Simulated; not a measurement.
**Hf: stress in a strained cell**

Aim: deform Hf (equal xx and yy strain of +3 %) and compute stress, forces and field gradients with LAPW, PAW and all-electron datasets made for the crystal.

Computed with an electronic-structure code (DFT PBE, scalar-relativistic, unless a step's input says otherwise).

## (1) The system as given

Symmetry: Im-3m, No. 229, cubic system. Conventional cell: a = 3.610 Å, b = 3.610 Å, c = 3.610 Å, α = 90.00°, β = 90.00°, γ = 90.00°. Around Hf (site symmetry m-3m) lie 8 Hf at 3.13 Å.

As a file:

```cif
data_structure
_symmetry_space_group_name_H-M 'P 1'
_symmetry_Int_Tables_number 1
_cell_length_a 3.1264
_cell_length_b 3.1264
_cell_length_c 3.1264
_cell_angle_alpha 109.471
_cell_angle_beta 109.471
_cell_angle_gamma 109.471
_cell_volume 23.52
loop_
_atom_site_label
_atom_site_type_symbol
_atom_site_fract_x
_atom_site_fract_y
_atom_site_fract_z
_atom_site_occupancy
Hf1 Hf 0.00000 0.00000 0.00000 1
```

## (2) After the deformation

Space group Im-3m before, I4/mmm after.

## (3) Full-potential LAPW

input.yaml

```yaml
crystal:
  lattice:
    - [-1.85915, 1.85915, 1.805]
    - [1.85915, -1.85915, 1.805]
    - [1.85915, 1.85915, -1.805]
  atoms:
    - { symbol: Hf, position: [0.0, 0.0, 0.0] }
kpoints:
  mp_grid: { grid: [14, 14, 14] }
  band_path:
    path:
      - [0.0, 0.0, 0.0]
      - [0.0, 0.0, 0.5]
      - [-0.5, 0.5, 0.5]
      - [0.0, 0.0, 0.0]
      - [0.4856489773, 0.4856489773, -0.4856489773]
      - [-0.4856489773, 0.5143510227, 0.4856489773]
      - [-0.5, 0.5, 0.5]
      - [0.0, 0.0, 0.5]
      - [0.25, 0.25, 0.25]
    npoints: 5
scf:
  occupations: { method: fermi_dirac, width: 0.05 }
hamiltonian:
  xc: pbe
  pseudopotentials: { kind: all_electron, lapw: { basis_error: 0.0005 } }
output:
  forces: true
  stress: true
  eigenvalues: true
```

The run is started by

```console
$ dft run input.yaml --threads 1 --pin off --max-ram 3072MiB --backend cpu --events-out ev --progress --plain --runs-dir out
```

What it wrote, cut to the lines that bear on the results:

```text
LAPW: plane waves up to 7.584 Å⁻¹, error target 5.0e-4 eV per atom; small_component_spin mean_spin; Hf in spheres of 1.595 Å, 36 of its electrons in bands, Dirac shells []
[...]
Pseudopotentials: kind: all_electron
Pseudopotential: Hf, LAPW, valence charge 36, Koelling and Harmon's equation, gaussian nucleus
Functional definition: PBE
[...]
Crystal: 1 atoms, lattice volume = 24.955 Å³
Basis set: ecut = 219.11867621922391 eV, 185 PW (Γ), exchange–correlation at level 2
Bands: 22, of which v1, the nominal top of the filled ones, is band 18 counted from 1 (17 counted from 0)
Symmetry: 16 space group operations
Space group: I4/mmm (ITA 139), of the structure as read, at distance tolerance 2.9e-5 Å
k-points: 244 of 2744
[...]
SCF iter   1: F=—  HF=-410250.110280 eV  |F-HF|=—  |Δ(HF+E_count)|=         —  Δρ=2.05e-2  dr2=9.92e-2  ethr=2.74e-4  ⟨swp⟩=2.7  Hψ=33939  notcnv=0
[...]
SCF iter   8: F=-410249.992324 eV  HF=-410249.992324 eV  |F-HF|=1.16e-10  |Δ(HF+E_count)|=   5.92e-8  Δρ=1.17e-5  dr2=2.25e-8  ethr=2.80e-9  ⟨swp⟩=2.0  Hψ=16200  notcnv=0
[...]
NSCF: frozen V_eff on 41 k-points
SCF converged after 8 iterations
Free energy (F): -410249.992324 eV
[...]
E sigma→0 (E₀):  -410249.982793 eV
Entropy (-TS):   -0.019061 eV (-19.061 meV/atom)
Fermi energy:    17.600923 eV
[...]
--- Forces (eV/Å), atoms counted from 1 ---
  atom   1  Hf     0.00000000     0.00000000     0.00000000
[...]
--- Stress (GPa, compression-positive) ---
       -8.737088      -0.000000       0.000000
       -0.000000      -8.737088      -0.000000
        0.000000      -0.000000     -10.477756
  P = ⅓ Tr σ = -9.3173 GPa (-93.173 kbar)
--- Band table (eV; the first three rows and the last of 244) ---
  k-point 0: bands = ["-183.7262", "-183.7262", "-183.7258", "-183.7252", "-183.7220", "-44.2787", "-12.6263", "-12.6263", "-12.6255", "5.7446", "5.7446", "5.7448", "5.7946", "5.7946", "5.7981", "5.8173", "10.9166", "18.8265", "19.1202", "19.1202", "21.2879", "21.6867"]
[...]
```

Wall time 33 s (1 thread of Arm Neoverse V1, shared host); peak memory 0.46 GiB.

In short: pressure -9.32 GPa; no gap.

## (4) Frozen-core PAW

input.yaml

```yaml
crystal:
  lattice:
    - [-1.85915, 1.85915, 1.805]
    - [1.85915, -1.85915, 1.805]
    - [1.85915, 1.85915, -1.805]
  atoms:
    - { symbol: Hf, position: [0.0, 0.0, 0.0] }
kpoints:
  mp_grid: { grid: [14, 14, 14] }
scf:
  occupations: { method: fermi_dirac, width: 0.05 }
hamiltonian:
  xc: pbe
  pseudopotentials: { kind: paw }
output:
  forces: true
  stress: true
  eigenvalues: true
  efg: { contact_densities: true }
  write_density: true
  write_potential: true
  elf: true
  volumetric_format: npy
```

The run is started by

```console
$ dft run input.yaml --threads 1 --pin off --max-ram 3072MiB --backend cpu --events-out ev --progress --plain --runs-dir out
```

What it wrote, cut to the lines that bear on the results:

```text
Hf: output.efg is read without spin–orbit coupling, which moves field gradients at and beside such atoms by some per cent and up to a factor of two; PAW files take it under magnetization.noncollinear and magnetization.spin_orbit
[...]
Pseudopotentials: kind: paw
Pseudopotential: Hf, paw, valence charge 26, recommended cutoff 420 eV (normal)
Functional definition: PBE
[...]
Crystal: 1 atoms, lattice volume = 24.955 Å³
Basis set: ecut = 420 eV, 507 PW (Γ), exchange–correlation on 48×48×48 points (8 copies of the dense FFT grid, shifted against one another)
Bands: 17, of which v1, the nominal top of the filled ones, is band 13 counted from 1 (12 counted from 0)
Symmetry: 16 space group operations
Space group: I4/mmm (ITA 139), of the structure as read, at distance tolerance 2.9e-5 Å
k-points: 244 of 2744
[...]
SCF converged after 6 iterations
Free energy (F): -15721.108695 eV
[...]
E sigma→0 (E₀):  -15721.099162 eV
Entropy (-TS):   -0.019065 eV (-19.065 meV/atom)
Fermi energy:    17.319491 eV
[...]
--- Forces (eV/Å), atoms counted from 1 ---
  atom   1  Hf     0.00000000    -0.00000000    -0.00000000
[...]
--- Stress (GPa, compression-positive) ---
       -8.743993       0.000000       0.000000
        0.000000      -8.743993       0.000000
        0.000000       0.000000     -10.487832
  P = ⅓ Tr σ = -9.3253 GPa (-93.253 kbar)
--- PAW observables at the nuclei: V_zz in 10²¹ V/m², potentials from the cell's mean, atoms counted from 1 ---
  atom   1  Hf V_zz =    -0.202501   η = 0.0000   by run symmetry: allowed
            electrostatic potential = -14180.880962 V   contact ρ = 7528655.935019 e/Å³
--- Band table (eV; the first three rows and the last of 244) ---
  k-point 0: bands = ["-44.5548", "-12.9058", "-12.9058", "-12.9051", "5.4720", "5.4720", "5.4722", "5.5223", "5.5223", "5.5256", "5.5447", "10.6353", "18.5455", "18.8392", "18.8392", "21.0075", "21.4063"]
[...]
```

Run time: 9.2 s. Hardware: 1 thread of Arm Neoverse V1, shared host; peak memory 0.43 GiB.

Read from it: pressure -9.33 GPa; no gap; Vzz Hf -0.20 (η = 0.00) (10²¹ V/m²).

The fields are shown in the conventional cell of this run's space group, carried over from its grid by interpolation.

Density in a lattice plane of the grid's cell (edges 3.72 and 3.61 Å, at 0.000 of the third edge), which holds Hf.

Ten even steps from '0' (0.14 e/Å³) to '9' (35.53 e/Å³):
```
875310000000000000001357
543210000000000000001234
221100000000000000000112
110000000000000000000001
000000000000000000000000
000000000000000000000000
000000000000000000000000
000000000000000000000000
000000000000000000000000
000000000000000000000000
000000000000000000000000
000000000000000000000000
000000000000000000000000
000000000000000000000000
000000000000000000000000
110000000000000000000001
221100000000000000000112
543210000000000000001234
875310000000000000001357
986410000000000000001468
```
Columns run along the first of these edges and rows up along the second, over one cell in 24 and 20 even steps from the bottom left corner. Atoms in the plane (fractional): Hf at (0.00, 0.00).

ELF in the same plane.

Values, 12 rows by 12 columns:
```
0.83 0.83 0.72 0.31 0.13 0.35 0.51 0.35 0.14 0.31 0.72 0.83
0.80 0.73 0.47 0.18 0.18 0.42 0.55 0.42 0.18 0.18 0.48 0.73
0.42 0.34 0.20 0.17 0.33 0.50 0.57 0.50 0.33 0.17 0.19 0.34
0.13 0.14 0.18 0.33 0.49 0.54 0.55 0.54 0.49 0.33 0.18 0.14
0.28 0.32 0.42 0.52 0.56 0.53 0.51 0.53 0.56 0.52 0.42 0.32
0.44 0.48 0.56 0.60 0.58 0.52 0.49 0.52 0.58 0.60 0.56 0.48
0.28 0.32 0.42 0.52 0.56 0.53 0.51 0.53 0.56 0.52 0.42 0.32
0.13 0.14 0.18 0.33 0.49 0.54 0.55 0.54 0.49 0.33 0.18 0.14
0.42 0.34 0.19 0.17 0.33 0.50 0.57 0.50 0.33 0.17 0.20 0.34
0.80 0.73 0.48 0.18 0.18 0.42 0.55 0.42 0.18 0.18 0.47 0.73
0.83 0.83 0.72 0.31 0.14 0.35 0.51 0.35 0.13 0.31 0.72 0.83
0.76 0.83 0.79 0.37 0.13 0.31 0.49 0.31 0.13 0.37 0.79 0.83
```
Columns run along the first of these edges and rows up along the second, over one cell in 12 and 12 even steps from the bottom left corner. Atoms in the plane (fractional): Hf at (0.00, 0.00).

Both are smooth fields of the valence electrons: close to the nuclei they are not physical.

Outside the cores ELF peaks at 0.60 between the atoms, 2.0 Å from Hf.

## (5) Datasets made for this crystal

input.yaml: that of step 4 with these lines changed.

```diff
@@ -13,3 +13,3 @@
   xc: pbe
-  pseudopotentials: { kind: paw }
+  pseudopotentials: { kind: all_electron, datasets: crystal }
 output:
@@ -19,5 +19 @@
   efg: { contact_densities: true }
-  write_density: true
-  write_potential: true
-  elf: true
-  volumetric_format: npy
```

The run is started by

```console
$ dft run input.yaml --threads 1 --pin off --max-ram 3072MiB --backend cpu --events-out ev --progress --plain --runs-dir out
```

What it wrote, cut to the lines that bear on the results:

```text
[...]
band count auto-derived: 18 (N_el = 26.0; filled up to band 13; 17 by the electrons, moments and atoms)
Hf: output.efg is read without spin–orbit coupling, which moves field gradients at and beside such atoms by some per cent and up to a factor of two; PAW files take it under magnetization.noncollinear and magnetization.spin_orbit
[...]
Pseudopotentials: kind: all_electron
Pseudopotential: Hf, paw, valence charge 26, recommended cutoff 400 eV (normal), Koelling and Harmon's equation, gaussian nucleus
Functional definition: PBE
[...]
Crystal: 1 atoms, lattice volume = 24.955 Å³
Basis set: ecut = 400 eV, 441 PW (Γ), exchange–correlation on 48×48×48 points (8 copies of the dense FFT grid, shifted against one another)
Bands: 18, of which v1, the nominal top of the filled ones, is band 13 counted from 1 (12 counted from 0)
Symmetry: 16 space group operations
[...]
Fermi energy:    17.600927 eV
[...]
  The terms above E_closure are by the made datasets' own strengths, without shells solved beside the bands.
--- Forces (eV/Å), atoms counted from 1 ---
  atom   1  Hf     0.00000000     0.00000000     0.00000000
[...]
--- Stress (GPa, compression-positive) ---
       -8.737604      -0.000000       0.000000
       -0.000000      -8.737604       0.000000
       -0.000000       0.000000     -10.478964
  P = ⅓ Tr σ = -9.3181 GPa (-93.181 kbar)
--- PAW observables at the nuclei: V_zz in 10²¹ V/m², potentials from the cell's mean, atoms counted from 1 ---
  atom   1  Hf V_zz =    -0.210275   η = 0.0000   by run symmetry: allowed
            electrostatic potential = -14180.852230 V   contact ρ = 7525251.762654 e/Å³
--- Band table (eV; the first three rows and the last of 244) ---
  k-point 0: bands = ["-44.2787", "-12.6262", "-12.6262", "-12.6253", "5.7446", "5.7446", "5.7449", "5.7947", "5.7947", "5.7983", "5.8174", "10.9166", "18.8265", "19.1202", "19.1202", "21.2880"]
[...]
```

Run time: 24 s. Hardware: 1 thread of Arm Neoverse V1, shared host; peak memory 0.64 GiB.

This run gives: pressure -9.32 GPa; no gap; Vzz Hf -0.21 (η = 0.00) (10²¹ V/m²).

## (6) Stress and forces compared

Stress (GPa, compression positive):

```
          method     xx     yy      zz    yz    xz    xy
            LAPW  -8.74  -8.74  -10.48  0.00  0.00  0.00
             PAW  -8.74  -8.74  -10.49  0.00  0.00  0.00
crystal datasets  -8.74  -8.74  -10.48  0.00  0.00  0.00
```

| method | pressure (GPa) | Vzz Hf (10²¹ V/m²) | SCF cycles, all passes |
| --- | --- | --- | --- |
| LAPW | -9.32 | – | 8 |
| PAW | -9.33 | -0.20 | 6 |
| crystal datasets | -9.32 | -0.21 | 9 |

## (7) Outcome

```
                                 quantity                                              value
                                 pressure  LAPW -9.32, PAW -9.33, crystal datasets -9.32 GPa
largest shear or deviatoric stress (LAPW)                                           1.16 GPa
```

What this shows: The largest part of the stress beyond the pressure is 1.16 GPa in size, in the zz component. No run of the undeformed cell stands beside it, so the pressure holds what the given cell had before the change. PAW: stress within 0.01 GPa of LAPW. Crystal datasets: stress within 0.01 GPa of LAPW. Spin-orbit coupling is left out, though the cell holds Hf; in elements this heavy it can shift bands and gaps by tenths of an eV.
